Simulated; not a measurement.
# GaCS (quartet): SPW92, PBE, r2SCAN, PBE0, B3LYP, BHLYP over vertical spin and charge gaps and displaced geometries, cc-pVDZ, part 2 of 3

Gaussian basis; cc-pVDZ, all electrons in the functionals. The steps go on from the part before.

## Step 16: r2SCAN, charge 1, quintet

Contents of in.yaml:

```yaml
crystal:
  periodic: [false, false, false]
  atoms:
    - {symbol: C, position_ang: [0.000000, -1.160693, 0.575194]}
    - {symbol: S, position_ang: [0.000000, 0.246092, 1.574708]}
    - {symbol: Ga, position_ang: [0.000000, 0.086769, -0.823279]}
basis:
  gaussian: {orbitals: cc-pVDZ}
total_charge: 1
magnetization: {spin_polarized: true, initial_magnetization: 4}
hamiltonian: {xc: {name: r2SCAN}}
output: {forces: true}
```

The run is started by

```sh
$ dft run in.yaml --threads 1 --pin off --events-out ev --progress --plain --max-ram 2393MiB
```

What it wrote:

```text
Functional definition: r2SCAN
  name "r2SCAN"
  cite "Furness, Kaplan, Ning, Perdew & Sun, J. Phys. Chem. Lett. 11, 8208 (2020) doi:10.1021/acs.jpclett.0c02405"
  cite "Furness, Kaplan, Ning, Perdew & Sun, J. Phys. Chem. Lett. 11, 9248 (2020) doi:10.1021/acs.jpclett.0c03077"
  parent r2scan
  parameter k0 = 0.174
  parameter k1 = 0.065
  parameter a1 = 4.9479
  exchange = r2scan_x(k0 = k0, k1 = k1, a1 = a1)
  correlation = r2scan_c
651 factors; integrals over basis functions are off by at most 1.1e-3 eV
mean field evaluation 1: about -64223.2099 eV, gradient 4.1e1 eV
mean field evaluation 2: about -64167.5950 eV, gradient 7.5e1 eV
mean field evaluation 4: about -64233.0668 eV, gradient 7.8e0 eV
mean field evaluation 8: about -64233.5431 eV, gradient 7.3e-2 eV
mean field evaluation 16: about -64233.5395 eV, gradient 1.5e-4 eV
mean field evaluation 32: about -64233.2757 eV, gradient 6.8e-1 eV
mean field -64233.53947195 eV, -2360.5390365372 hartree, gradient 3.5e-6 eV, S^2 6.019830; 4 other end points of the search recorded, 0 dependent functions left out
the calculation of the forces begins
reference -64233.53948363 eV, -2360.5390369668 hartree; 28, 24 occupied and 31, 35 virtual orbitals, 651 factors
Total energy: -64233.53948363 eV, -2360.5390369668 hartree
Atom 0 at     0.000000    -1.160693     0.575194 Å, force    -0.000000    -1.605098     1.709740 eV/Å
Atom 1 at     0.000000     0.246092     1.574708 Å, force     0.000000     0.070718     0.362355 eV/Å
Atom 2 at     0.000000     0.086769    -0.823279 Å, force    -0.000000     1.534379    -2.072095 eV/Å
Dipole moment:    -0.000000     0.043665    -0.250551 e Å
```

Wall time 9.5 s (1 thread of AMD EPYC 7B13, shared host).

From the report: ⟨S²⟩ of the determinant 6.020 (pure quintet: 6.00).

From charge 0, quartet: +10.090 eV.

## Step 17: r2SCAN, displaced geometry v1

Contents of in.yaml:

```yaml
crystal:
  periodic: [false, false, false]
  atoms:
    - {symbol: C, position_ang: [-0.028642, -1.182593, 0.611278]}
    - {symbol: S, position_ang: [-0.029475, 0.208050, 1.599639]}
    - {symbol: Ga, position_ang: [0.018489, 0.108037, -0.840961]}
basis:
  gaussian: {orbitals: cc-pVDZ}
magnetization: {spin_polarized: true, initial_magnetization: 3}
hamiltonian: {xc: {name: r2SCAN}}
```

The command is unchanged.

What it wrote, cut to the lines that bear on the results:

```text
Functional definition: r2SCAN
  name "r2SCAN"
  cite "Furness, Kaplan, Ning, Perdew & Sun, J. Phys. Chem. Lett. 11, 8208 (2020) doi:10.1021/acs.jpclett.0c02405"
  cite "Furness, Kaplan, Ning, Perdew & Sun, J. Phys. Chem. Lett. 11, 9248 (2020) doi:10.1021/acs.jpclett.0c03077"
  parent r2scan
[...]
651 factors; integrals over basis functions are off by at most 1.1e-3 eV
[...]
mean field -64243.58337336 eV, -2360.9081431062 hartree, gradient 5.2e-5 eV, S^2 3.766063; 4 other end points of the search recorded, 0 dependent functions left out
reference -64243.58338478 eV, -2360.9081435259 hartree; 28, 25 occupied and 31, 34 virtual orbitals, 651 factors
Total energy: -64243.58338478 eV, -2360.9081435259 hartree
```

Wall time 9.5 s (1 thread of AMD EPYC 7B13, shared host).

From the report: ⟨S²⟩ of the determinant 3.766 (pure quartet: 3.75).

From charge 0, quartet: +0.046 eV.

## Step 18: r2SCAN, displaced geometry v2

Contents of in.yaml:

```yaml
crystal:
  periodic: [false, false, false]
  atoms:
    - {symbol: C, position_ang: [0.100528, -1.148317, 0.569836]}
    - {symbol: S, position_ang: [-0.064346, 0.266841, 1.580943]}
    - {symbol: Ga, position_ang: [0.012275, 0.075095, -0.825224]}
basis:
  gaussian: {orbitals: cc-pVDZ}
magnetization: {spin_polarized: true, initial_magnetization: 3}
hamiltonian: {xc: {name: r2SCAN}}
```

The command is unchanged.

What it wrote, cut to the lines that bear on the results:

```text
Functional definition: r2SCAN
  name "r2SCAN"
  cite "Furness, Kaplan, Ning, Perdew & Sun, J. Phys. Chem. Lett. 11, 8208 (2020) doi:10.1021/acs.jpclett.0c02405"
  cite "Furness, Kaplan, Ning, Perdew & Sun, J. Phys. Chem. Lett. 11, 9248 (2020) doi:10.1021/acs.jpclett.0c03077"
  parent r2scan
[...]
651 factors; integrals over basis functions are off by at most 1.2e-3 eV
[...]
mean field -64243.63720762 eV, -2360.9101214786 hartree, gradient 3.5e-5 eV, S^2 3.766371; 2 other end points of the search recorded, 0 dependent functions left out
reference -64243.63721900 eV, -2360.9101218969 hartree; 28, 25 occupied and 31, 34 virtual orbitals, 651 factors
Total energy: -64243.63721900 eV, -2360.9101218969 hartree
```

Wall time 5.5 s (1 thread of AMD EPYC 7B13, shared host).

From the report: ⟨S²⟩ of the determinant 3.766 (pure quartet: 3.75).

From charge 0, quartet: -0.008 eV.

## Step 19: PBE0, charge 0, quartet

Contents of in.yaml:

```yaml
crystal:
  periodic: [false, false, false]
  atoms:
    - {symbol: C, position_ang: [0.000000, -1.160693, 0.575194]}
    - {symbol: S, position_ang: [0.000000, 0.246092, 1.574708]}
    - {symbol: Ga, position_ang: [0.000000, 0.086769, -0.823279]}
basis:
  gaussian: {orbitals: cc-pVDZ}
magnetization: {spin_polarized: true, initial_magnetization: 3}
hamiltonian: {xc: {name: PBE0}}
output: {forces: true, orbitals: {seedname: orbitals}}
```

Launched as before.

What it wrote:

```text
Functional definition: PBE0
  name "PBE0"
  cite "Adamo & Barone, J. Chem. Phys. 110, 6158 (1999) doi:10.1063/1.478522"
  cite "Perdew, Burke & Ernzerhof, Phys. Rev. Lett. 77, 3865 (1996) doi:10.1103/PhysRevLett.77.3865"
  parent pbe
  parameter a = 0.25
  parameter kappa = 0.804
  parameter beta = 0.06672455060314922
  exchange = (1 - a)*pbe_x(kappa = kappa, mu = beta*pi^2/3) + a*exact_x
  correlation = pbe_c(beta = beta)
651 factors; integrals over basis functions are off by at most 1.1e-3 eV
mean field evaluation 1: about -64227.0141 eV, gradient 3.2e1 eV
mean field evaluation 2: about -64183.5834 eV, gradient 6.9e1 eV
mean field evaluation 4: about -64233.0897 eV, gradient 3.3e0 eV
mean field evaluation 8: about -64233.2576 eV, gradient 3.7e-1 eV
mean field evaluation 16: about -64233.2607 eV, gradient 2.0e-3 eV
mean field -64233.26070148 eV, -2360.5287919116 hartree, gradient 6.0e-5 eV, S^2 3.765210; 2 other end points of the search recorded, 0 dependent functions left out
the calculation of the forces begins
reference -64233.26072421 eV, -2360.5287927470 hartree; 28, 25 occupied and 31, 34 virtual orbitals, 651 factors
Total energy: -64233.26072421 eV, -2360.5287927470 hartree
Atom 0 at     0.000000    -1.160693     0.575194 Å, force     0.000000    -0.455725    -0.255489 eV/Å
Atom 1 at     0.000000     0.246092     1.574708 Å, force    -0.000000     0.433816     0.528762 eV/Å
Atom 2 at     0.000000     0.086769    -0.823279 Å, force     0.000000     0.021909    -0.273272 eV/Å
Dipole moment:    -0.000000     0.319151    -0.579000 e Å
```

Run time: 3.6 s. Hardware: 1 thread of AMD EPYC 7B13, shared host.

From the report: ⟨S²⟩ of the determinant 3.765 (pure quartet: 3.75).

The fields below are evaluated on a grid from the run's orbitals.

Frontier orbitals at PBE0/cc-pVDZ (alpha spin), with the share of their density that lies nearest to each atom:

```csv
orbital,energy (eV),lies on
HOMO,-5.21,S2 44 %; C1 42 %; Ga3 14 %
LUMO,-1.64,Ga3 75 %; C1 21 %
```

ELF in a plane through or near 3 of the atoms.

Ten even steps from ' ' (0.00) to '@' (0.93):
```
                                                        
                                                        
                        ..::::--::..                    
                    ..::==++++**++==::                  
                ..::--++##%%@@@@%%##++::                
              ..::--++##%%@@@@@@@@%%++::                
        ....::--==**##%%%%==::++%%%%++::                
      ..::----====**%%@@##::##..**##==::....            
    ::==++==--::::::--**%%==--++%%%%**++++++==::..      
  ..==**++--::..::--::::++****%%%%##**######**==::..    
  --##%%**--..==**==**--..--++##::==++--##@@%%**==..    
  ==%%@@##==..==**++**--..==++**..%%**==**@@@@##==..    
  --%%@@@@**--::----::..::++##%%++::::==%%@@%%**--..    
  ::##@@@@%%++--::::::::--**##%%%%%%%%%%%%%%**==::      
    --##@@@@@@##**++========++**######****==--..        
    ..==##@@@@@@%%##++==------==++++====--::..          
        ::==**##**++--..................                
          ..::::::::..                                  
                                                        
                                                        
```
The map spans 7.7 Å across and 7.0 Å up, centred on the molecule. Atoms in the plane (x, y in Å): C1 (0.1, 0.9), S2 (1.1, -0.5), Ga3 (-1.3, -0.4).

On the surface of density 0.002 e/bohr³ the electrostatic potential runs from -0.99 V near C1 to 1.89 V near Ga3.

The spin density lies nearest to C1 44 %; Ga3 30 %; S2 26 %.

## Step 20: PBE0, charge 0, doublet

Changes to in.yaml since step 19:

```diff
@@ -8,4 +8,4 @@
   gaussian: {orbitals: cc-pVDZ}
-magnetization: {spin_polarized: true, initial_magnetization: 3}
+magnetization: {spin_polarized: true, initial_magnetization: 1}
 hamiltonian: {xc: {name: PBE0}}
-output: {forces: true, orbitals: {seedname: orbitals}}
+output: {orbitals: {seedname: orbitals}}
```

Same command.

What it wrote, cut to the lines that bear on the results:

```text
Functional definition: PBE0
  name "PBE0"
  cite "Adamo & Barone, J. Chem. Phys. 110, 6158 (1999) doi:10.1063/1.478522"
  cite "Perdew, Burke & Ernzerhof, Phys. Rev. Lett. 77, 3865 (1996) doi:10.1103/PhysRevLett.77.3865"
  parent pbe
[...]
651 factors; integrals over basis functions are off by at most 1.1e-3 eV
[...]
mean field -64234.56018351 eV, -2360.5765469952 hartree, gradient 3.6e-5 eV, S^2 0.761346; 3 other end points of the search recorded, 0 dependent functions left out
reference -64234.56020481 eV, -2360.5765477781 hartree; 27, 26 occupied and 32, 33 virtual orbitals, 651 factors
Total energy: -64234.56020481 eV, -2360.5765477781 hartree
```

Wall time 3.6 s (1 thread of AMD EPYC 7B13, shared host).

From the report: ⟨S²⟩ of the determinant 0.761 (pure doublet: 0.75).

From charge 0, quartet: -1.299 eV.

The fields below are evaluated on a grid from the run's orbitals.

Frontier orbitals at PBE0/cc-pVDZ (alpha spin), with the share of their density that lies nearest to each atom:

```csv
orbital,energy (eV),lies on
HOMO,-6.39,Ga3 44 %; C1 42 %; S2 14 %
LUMO,-3.43,C1 47 %; S2 41 %; Ga3 12 %
```

ELF in a plane through or near 3 of the atoms.

Ten even steps from ' ' (0.00) to '@' (0.98):
```
                                                        
                                                        
                      ::--==++++==::..                  
                    ::++**##%%%%##++--..                
                  ::++##@@@@@@@@@@##++..                
                ..--**%%@@@@@@@@@@%%++::                
    ..::::::::::::==##@@@@++--++%%##==..                
    --++**++==----==##@@%%::##..####==::::::::..        
  ==##%%%%**==::::..::**%%==--++%%##****####**==--..    
..**@@@@%%++--..::--::::****##%%%%##**##%%%%%%**==::    
--%%@@@@%%++::--**==++::..--++**::==++--##@@@@##++::    
--%%@@@@%%**::--**++**--..--++**..##++==**@@@@##++::    
::##@@@@@@##++::----::....==**%%**::::==%%@@%%**==..    
..**@@@@@@@@##==--::::::::==**%%@@%%%%%%%%%%##==::      
  --##@@@@@@@@%%##**==--::::==##%%%%%%##**++--::        
  ..==##@@@@@@@@@@##++::....::==**##**++==::..          
      ::++##%%%%%%**--..      ..::::::....              
        ..--==++++--..                                  
                                                        
                                                        
```
The map spans 7.7 Å across and 7.0 Å up, centred on the molecule. Atoms in the plane (x, y in Å): C1 (0.1, 0.9), S2 (1.1, -0.5), Ga3 (-1.3, -0.4).

log10 of the density (e/Å³) in the same plane.

Values, 10 rows by 14 columns:
```
-4.0 -4.0 -4.0 -4.0 -4.0 -3.7 -3.4 -3.3 -3.4 -3.8 -4.0 -4.0 -4.0 -4.0
-4.0 -4.0 -3.9 -3.5 -3.0 -2.4 -2.0 -1.9 -2.0 -2.5 -3.2 -4.0 -4.0 -4.0
-3.9 -3.4 -3.0 -2.6 -2.0 -1.4 -0.9 -0.7 -0.9 -1.5 -2.2 -3.1 -4.0 -4.0
-3.2 -2.6 -2.1 -1.7 -1.2 -0.6  0.1  0.3  0.0 -0.8 -1.6 -2.1 -2.8 -3.8
-2.7 -2.0 -1.4 -0.8 -0.4 -0.2  0.1  0.5  0.1 -0.2 -0.7 -1.3 -2.0 -2.9
-2.5 -1.7 -1.0 -0.3  1.6  1.5 -0.2 -0.2  0.2  1.2  0.0 -0.8 -1.6 -2.6
-2.5 -1.8 -1.1 -0.5  0.5  0.4 -0.5 -0.4  0.1  0.7 -0.1 -0.9 -1.7 -2.7
-2.8 -2.2 -1.6 -1.1 -0.9 -1.0 -1.2 -1.1 -0.7 -0.6 -1.0 -1.6 -2.3 -3.2
-3.3 -2.7 -2.3 -2.0 -1.8 -1.9 -2.0 -2.0 -1.8 -1.8 -2.1 -2.5 -3.2 -4.0
-3.9 -3.4 -3.1 -2.9 -2.8 -2.8 -3.0 -3.1 -3.0 -3.1 -3.3 -3.8 -4.0 -4.0
```
The map spans 7.7 Å across and 7.0 Å up, centred on the molecule. Atoms in the plane (x, y in Å): C1 (0.1, 0.9), S2 (1.1, -0.5), Ga3 (-1.3, -0.4).

On the surface of density 0.002 e/bohr³ the electrostatic potential runs from -0.67 V near C1 to 1.48 V near Ga3.

The spin density lies nearest to C1 58 %; Ga3 24 %; S2 18 %.

## Step 21: PBE0, charge 0, sextet

Changes to in.yaml since step 20:

```diff
@@ -8,4 +8,4 @@
   gaussian: {orbitals: cc-pVDZ}
-magnetization: {spin_polarized: true, initial_magnetization: 1}
+magnetization: {spin_polarized: true, initial_magnetization: 5}
 hamiltonian: {xc: {name: PBE0}}
-output: {orbitals: {seedname: orbitals}}
+output: {forces: true, orbitals: {seedname: orbitals}}
```

The command is unchanged.

What it wrote:

```text
Functional definition: PBE0
  name "PBE0"
  cite "Adamo & Barone, J. Chem. Phys. 110, 6158 (1999) doi:10.1063/1.478522"
  cite "Perdew, Burke & Ernzerhof, Phys. Rev. Lett. 77, 3865 (1996) doi:10.1103/PhysRevLett.77.3865"
  parent pbe
  parameter a = 0.25
  parameter kappa = 0.804
  parameter beta = 0.06672455060314922
  exchange = (1 - a)*pbe_x(kappa = kappa, mu = beta*pi^2/3) + a*exact_x
  correlation = pbe_c(beta = beta)
651 factors; integrals over basis functions are off by at most 1.1e-3 eV
mean field evaluation 1: about -64224.7123 eV, gradient 2.4e1 eV
mean field evaluation 2: about -64213.2263 eV, gradient 4.7e1 eV
mean field evaluation 4: about -64228.3438 eV, gradient 3.1e0 eV
mean field evaluation 8: about -64228.5155 eV, gradient 2.1e-1 eV
mean field evaluation 16: about -64228.5159 eV, gradient 1.9e-4 eV
mean field evaluation 32: about -64228.7177 eV, gradient 6.8e-4 eV
mean field -64228.71765940 eV, -2360.3618381944 hartree, gradient 2.8e-6 eV, S^2 8.760422; 3 other end points of the search recorded, 0 dependent functions left out
the calculation of the forces begins
reference -64228.71768402 eV, -2360.3618390991 hartree; 29, 24 occupied and 30, 35 virtual orbitals, 651 factors
Total energy: -64228.71768402 eV, -2360.3618390991 hartree
Atom 0 at     0.000000    -1.160693     0.575194 Å, force    -0.000000    -2.164145     3.389005 eV/Å
Atom 1 at     0.000000     0.246092     1.574708 Å, force     0.000000    -0.501013    -0.001683 eV/Å
Atom 2 at     0.000000     0.086769    -0.823279 Å, force    -0.000000     2.665159    -3.387322 eV/Å
Dipole moment:    -0.000000    -0.056508     0.118064 e Å
```

It took 8 s on 1 thread of AMD EPYC 7B13, shared host.

From the report: ⟨S²⟩ of the determinant 8.760 (pure sextet: 8.75).

From charge 0, quartet: +4.543 eV.

## Step 22: PBE0, charge 1, triplet

Changes to in.yaml since step 21:

```diff
@@ -8,4 +8,5 @@
   gaussian: {orbitals: cc-pVDZ}
-magnetization: {spin_polarized: true, initial_magnetization: 5}
+total_charge: 1
+magnetization: {spin_polarized: true, initial_magnetization: 2}
 hamiltonian: {xc: {name: PBE0}}
-output: {forces: true, orbitals: {seedname: orbitals}}
+output: {orbitals: {seedname: orbitals}}
```

The command is unchanged.

What it wrote, cut to the lines that bear on the results:

```text
Functional definition: PBE0
  name "PBE0"
  cite "Adamo & Barone, J. Chem. Phys. 110, 6158 (1999) doi:10.1063/1.478522"
  cite "Perdew, Burke & Ernzerhof, Phys. Rev. Lett. 77, 3865 (1996) doi:10.1103/PhysRevLett.77.3865"
  parent pbe
[...]
651 factors; integrals over basis functions are off by at most 1.1e-3 eV
[...]
mean field -64225.83280810 eV, -2360.2558218647 hartree, gradient 3.0e-5 eV, S^2 2.012782; 4 other end points of the search recorded, 0 dependent functions left out
reference -64225.83283234 eV, -2360.2558227553 hartree; 27, 25 occupied and 32, 34 virtual orbitals, 651 factors
Total energy: -64225.83283234 eV, -2360.2558227553 hartree
```

Run time: 6 s. Hardware: 1 thread of AMD EPYC 7B13, shared host.

From the report: ⟨S²⟩ of the determinant 2.013 (pure triplet: 2.00).

From charge 0, quartet: +7.428 eV.

## Step 23: PBE0, charge 1, quintet

Changes to in.yaml since step 22:

```diff
@@ -9,4 +9,4 @@
 total_charge: 1
-magnetization: {spin_polarized: true, initial_magnetization: 2}
+magnetization: {spin_polarized: true, initial_magnetization: 4}
 hamiltonian: {xc: {name: PBE0}}
-output: {orbitals: {seedname: orbitals}}
+output: {forces: true, orbitals: {seedname: orbitals}}
```

The command is unchanged.

What it wrote:

```text
Functional definition: PBE0
  name "PBE0"
  cite "Adamo & Barone, J. Chem. Phys. 110, 6158 (1999) doi:10.1063/1.478522"
  cite "Perdew, Burke & Ernzerhof, Phys. Rev. Lett. 77, 3865 (1996) doi:10.1103/PhysRevLett.77.3865"
  parent pbe
  parameter a = 0.25
  parameter kappa = 0.804
  parameter beta = 0.06672455060314922
  exchange = (1 - a)*pbe_x(kappa = kappa, mu = beta*pi^2/3) + a*exact_x
  correlation = pbe_c(beta = beta)
651 factors; integrals over basis functions are off by at most 1.1e-3 eV
mean field evaluation 1: about -64214.9642 eV, gradient 3.6e1 eV
mean field evaluation 2: about -64192.9426 eV, gradient 5.9e1 eV
mean field evaluation 4: about -64223.0377 eV, gradient 3.0e0 eV
mean field evaluation 8: about -64223.1915 eV, gradient 3.5e-1 eV
mean field evaluation 16: about -64223.1933 eV, gradient 2.2e-4 eV
mean field -64223.19326932 eV, -2360.1588206036 hartree, gradient 6.4e-6 eV, S^2 6.016950; 1 other end points of the search recorded, 0 dependent functions left out
the calculation of the forces begins
reference -64223.19329416 eV, -2360.1588215165 hartree; 28, 24 occupied and 31, 35 virtual orbitals, 651 factors
Total energy: -64223.19329416 eV, -2360.1588215165 hartree
Atom 0 at     0.000000    -1.160693     0.575194 Å, force     0.000000    -1.486831     1.798391 eV/Å
Atom 1 at     0.000000     0.246092     1.574708 Å, force    -0.000000    -0.039428     0.436753 eV/Å
Atom 2 at     0.000000     0.086769    -0.823279 Å, force     0.000000     1.526258    -2.235144 eV/Å
Dipole moment:    -0.000000     0.058215    -0.263236 e Å
```

Wall time 4.2 s (1 thread of AMD EPYC 7B13, shared host).

From the report: ⟨S²⟩ of the determinant 6.017 (pure quintet: 6.00).

From charge 0, quartet: +10.067 eV.

The fields below are evaluated on a grid from the run's orbitals.

Frontier orbitals at PBE0/cc-pVDZ (alpha spin), with the share of their density that lies nearest to each atom:

```csv
orbital,energy (eV),lies on
HOMO,-12.34,S2 49 %; C1 45 %; Ga3 6 %
LUMO,-7.46,Ga3 84 %; C1 13 %
```

ELF in a plane through or near 3 of the atoms.

Ten even steps from '0' (0.00) to '9' (0.94):
```
0000000000000000000000000000
0000000000000000000000000000
0000000000000000000000000000
0000000000001223210000000000
0000000000024677753100000000
0000000000136788874100000000
0000000113466224874100000000
0000111223675271675210000000
0024432211368434887654210000
0047532123226767877776421000
0278631464632345245268631000
0289741465631245176468741000
0179963233212468622477520000
0159985322222468988876310000
0026999764432347887642100000
0002699986531224554320000000
0000024553200001111000000000
0000000111000000000000000000
0000000000000000000000000000
0000000000000000000000000000
```
The map spans 7.7 Å across and 7.0 Å up, centred on the molecule. Atoms in the plane (x, y in Å): C1 (0.1, 0.9), S2 (1.1, -0.5), Ga3 (-1.3, -0.4).

log10 of the density (e/Å³) in the same plane.

Ten even steps from ' ' (-4.0) to '@' (2.0):
```
                                                        
                      ..............                    
                ....::::::::::::::::::....              
              ....::::--------------::::....            
          ....::::----====++++++====----::....          
      ......::::----==++++++++++++++==----::....        
    ....::::----====++++**********++++==----::::..      
  ....::----======++++****%%%%##****++====----::::..    
....::----====++++********######******++++====--::::..  
..::::--====++**####********************++++==----::..  
..::----==++**##@@@@@@##**********%%%%##**++++==--::..  
..::--====++**##@@@@@@##**++****##@@@@%%**++++==--::..  
..::----==++++**######**++++++****####****++====--::..  
..::::--====++++++**++++++++++++********++++==--::::..  
....::::--====================++++++++++====----::..    
  ....::::----==========--==============----::::....    
    ....::::::::------------------------::::....        
      ......::::::::::::::::::::::::::::::....          
            ............................                
                ........                                
```
The map spans 7.7 Å across and 7.0 Å up, centred on the molecule. Atoms in the plane (x, y in Å): C1 (0.1, 0.9), S2 (1.1, -0.5), Ga3 (-1.3, -0.4).

On the surface of density 0.002 e/bohr³ the electrostatic potential runs from 4.56 V near S2 to 7.88 V near Ga3.

The spin density lies nearest to C1 47 %; S2 30 %; Ga3 23 %.

(Continued in part 3 of 3.)
